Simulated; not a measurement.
# SnO (Cmce): projected density of states in Python

A script is to give a projected density of states; the system is SnO (Cmce).

Computed with an electronic-structure code through its Python package. Level of theory: DFT PBEsol, plane waves, PAW.

### Step 1. Starting point

Symmetry: Cmce, No. 64, orthorhombic system. The conventional cell has a = 5.474 Å, b = 5.476 Å, c = 10.222 Å, α = 90.00°, β = 90.00°, γ = 90.00°. Around Sn (site symmetry m) lie 4 O at 2.25 to 2.26 Å. O (site symmetry 2) is surrounded by 4 Sn at 2.25 to 2.26 Å.

No structure file is read: the coordinates are typed or built in the script.

### Step 2. Script

pdos.py

```python
# -*- coding: utf-8 -*-
"""Projected density of states of SnO."""

import dft as az
import numpy as np

TOLERANCE = 1e-09
KGRID = (6, 6, 2)
OCCUPATIONS = "fixed"
N_EMPTY = 22


def main():
    crystal = (
        az.Lattice.of((2.736912, -2.737796, 0.0), (2.736912, 2.737796, 0.0), (0.0, 0.0, 10.22196))
        .atom("Sn", (0.736547, 0.263453, 0.863858))
        .atom("Sn", (0.263453, 0.736547, 0.136142))
        .atom("Sn", (0.763453, 0.236547, 0.363858))
        .atom("Sn", (0.236547, 0.763453, 0.636142))
        .atom("O", (0.261944, 0.238056, 0.25))
        .atom("O", (0.738056, 0.761944, 0.75))
        .atom("O", (0.238056, 0.261944, 0.75))
        .atom("O", (0.761944, 0.738056, 0.25))
    )

    setup = (
        crystal.calculation()
        .basis(16 * az.Ha)
        .functional(az.Functional.PBESOL)
        .scf(tolerance=TOLERANCE)
        .kpoints(*KGRID)
        .occupations(OCCUPATIONS)
        .scf(extra_bands=N_EMPTY)
        .density_of_states(projected=True, energy_step=0.05)
    )
    outcome = setup.run(threads=1)
    report = outcome.report

    dos = outcome.density_of_states()
    energy = np.asarray(dos.energies_ev) - dos.fermi_ev
    curves = {}
    for site in outcome.projected_density_of_states().sites:
        for shell in site.shells:
            weight = sum(np.sum(curve.g_bin_mean_per_ev, axis=0) for curve in shell.curves)
            name = f"{site.species} {shell.label}"
            curves[name] = curves.get(name, 0) + weight

    step = energy[1] - energy[0]
    windows = [(-6, -3), (-3, 0), (0, 6)]
    print("states by shell in windows of E - E_F (eV):", windows)
    for name, g in curves.items():
        print(f"{name:8s}", " ".join(f"{step * g[(energy >= a) & (energy < b)].sum():8.3f}" for a, b in windows))
    filled = (energy < 0) & (energy > -6)
    for name, g in curves.items():
        if g[filled].sum() * step > 0.5:
            print(f"centre of {name}: {np.average(energy[filled], weights=g[filled]):.2f} eV")


if __name__ == "__main__":
    main()
```

### Step 3. The calls as engine input

The engine receives this input:

```yaml
crystal:
  lattice:
    - [2.736912, -2.737796, 0.0]
    - [2.736912, 2.737796, 0.0]
    - [0.0, 0.0, 10.22196]
  atoms:
    - { symbol: Sn, position: [0.736547, 0.263453, 0.863858] }
    - { symbol: Sn, position: [0.263453, 0.736547, 0.136142] }
    - { symbol: Sn, position: [0.763453, 0.236547, 0.363858] }
    - { symbol: Sn, position: [0.236547, 0.763453, 0.636142] }
    - { symbol: O, position: [0.261944, 0.238056, 0.25] }
    - { symbol: O, position: [0.738056, 0.761944, 0.75] }
    - { symbol: O, position: [0.238056, 0.261944, 0.75] }
    - { symbol: O, position: [0.761944, 0.738056, 0.25] }
basis:
  ecutwfc: 435.382179935808
kpoints:
  mp_grid:
    grid: [6, 6, 2]
hamiltonian:
  xc: pbesol
scf:
  n_extra_bands: 22
  convergence:
    dr2_threshold: 1.0e-09
  occupations:
    method: fixed
output:
  dos:
    de: 0.05
    projected: true
```

### Step 4. Launch

Command:

```bash
$ python pdos.py
```

The program printed:

```text
states by shell in windows of E - E_F (eV): [(-6, -3), (-3, 0), (0, 6)]
Sn 5S       0.612    2.060    1.248
Sn 5P       2.658    2.142   12.682
Sn 4D       0.069    0.021    0.015
O 2S        0.206    0.048    0.741
O 2P       10.665    5.574    2.726
centre of Sn 5S: -2.36 eV
centre of Sn 5P: -3.44 eV
centre of O 2P: -3.66 eV
```

It took 23 s on 1 thread of Arm Neoverse V1, shared host; peak memory 0.53 GiB.

### Step 5. What the engine kept of the run

The report of the run holds:

```csv
item,value
SCF cycles in all,9
k-points solved,26
plane waves,3203
bands,62
valence electrons,80
free energy (eV),-26042.70010
Fermi level (eV),8.421
"lowest empty less highest filled level on the mesh, by band count (eV)",0.499
```

### Step 6. Density of states

From dos.tsv among the run's results, states per cell in windows of 2 eV from the Fermi level (on a coarse mesh the curve is spiky, and it ends where the bands solved end):

```csv
from,to,states
-10,-8,2.29
-8,-6,5.43
-6,-4,9.35
-4,-2,10.59
-2,0,4.34
0,2,1.69
2,4,8.02
4,6,9.43
6,8,6.56
```

### Step 7. Summary of results

| quantity | value |
| --- | --- |
| free energy | -26042.7001 eV (-3255.3375 eV/atom) |
| gap on the mesh | 0.50 eV |

What this shows: On the mesh the gap is 0.50 eV; the true edges may lie between its points. Gaps at this rung are as a rule too small against experiment. Caveats:
- The Fermi level of a run with fixed occupations marks the highest occupied state on its mesh, not mid-gap.
- The crystal has a gap of about 0.50 eV on the mesh; bins of finite width blur the band edges.
- This cell is a computed structure, which may not be the phase found in nature.
- Curves are summed over the cell's atoms. Only shells that the potentials hold have channels, so projections don't add up to the total, least of all where a shell is missing (p of most metals); heights and places of peaks move with the mesh.
- The density of states is complete only as far up as bands were computed.
- A band centre counts only the states inside the window taken.
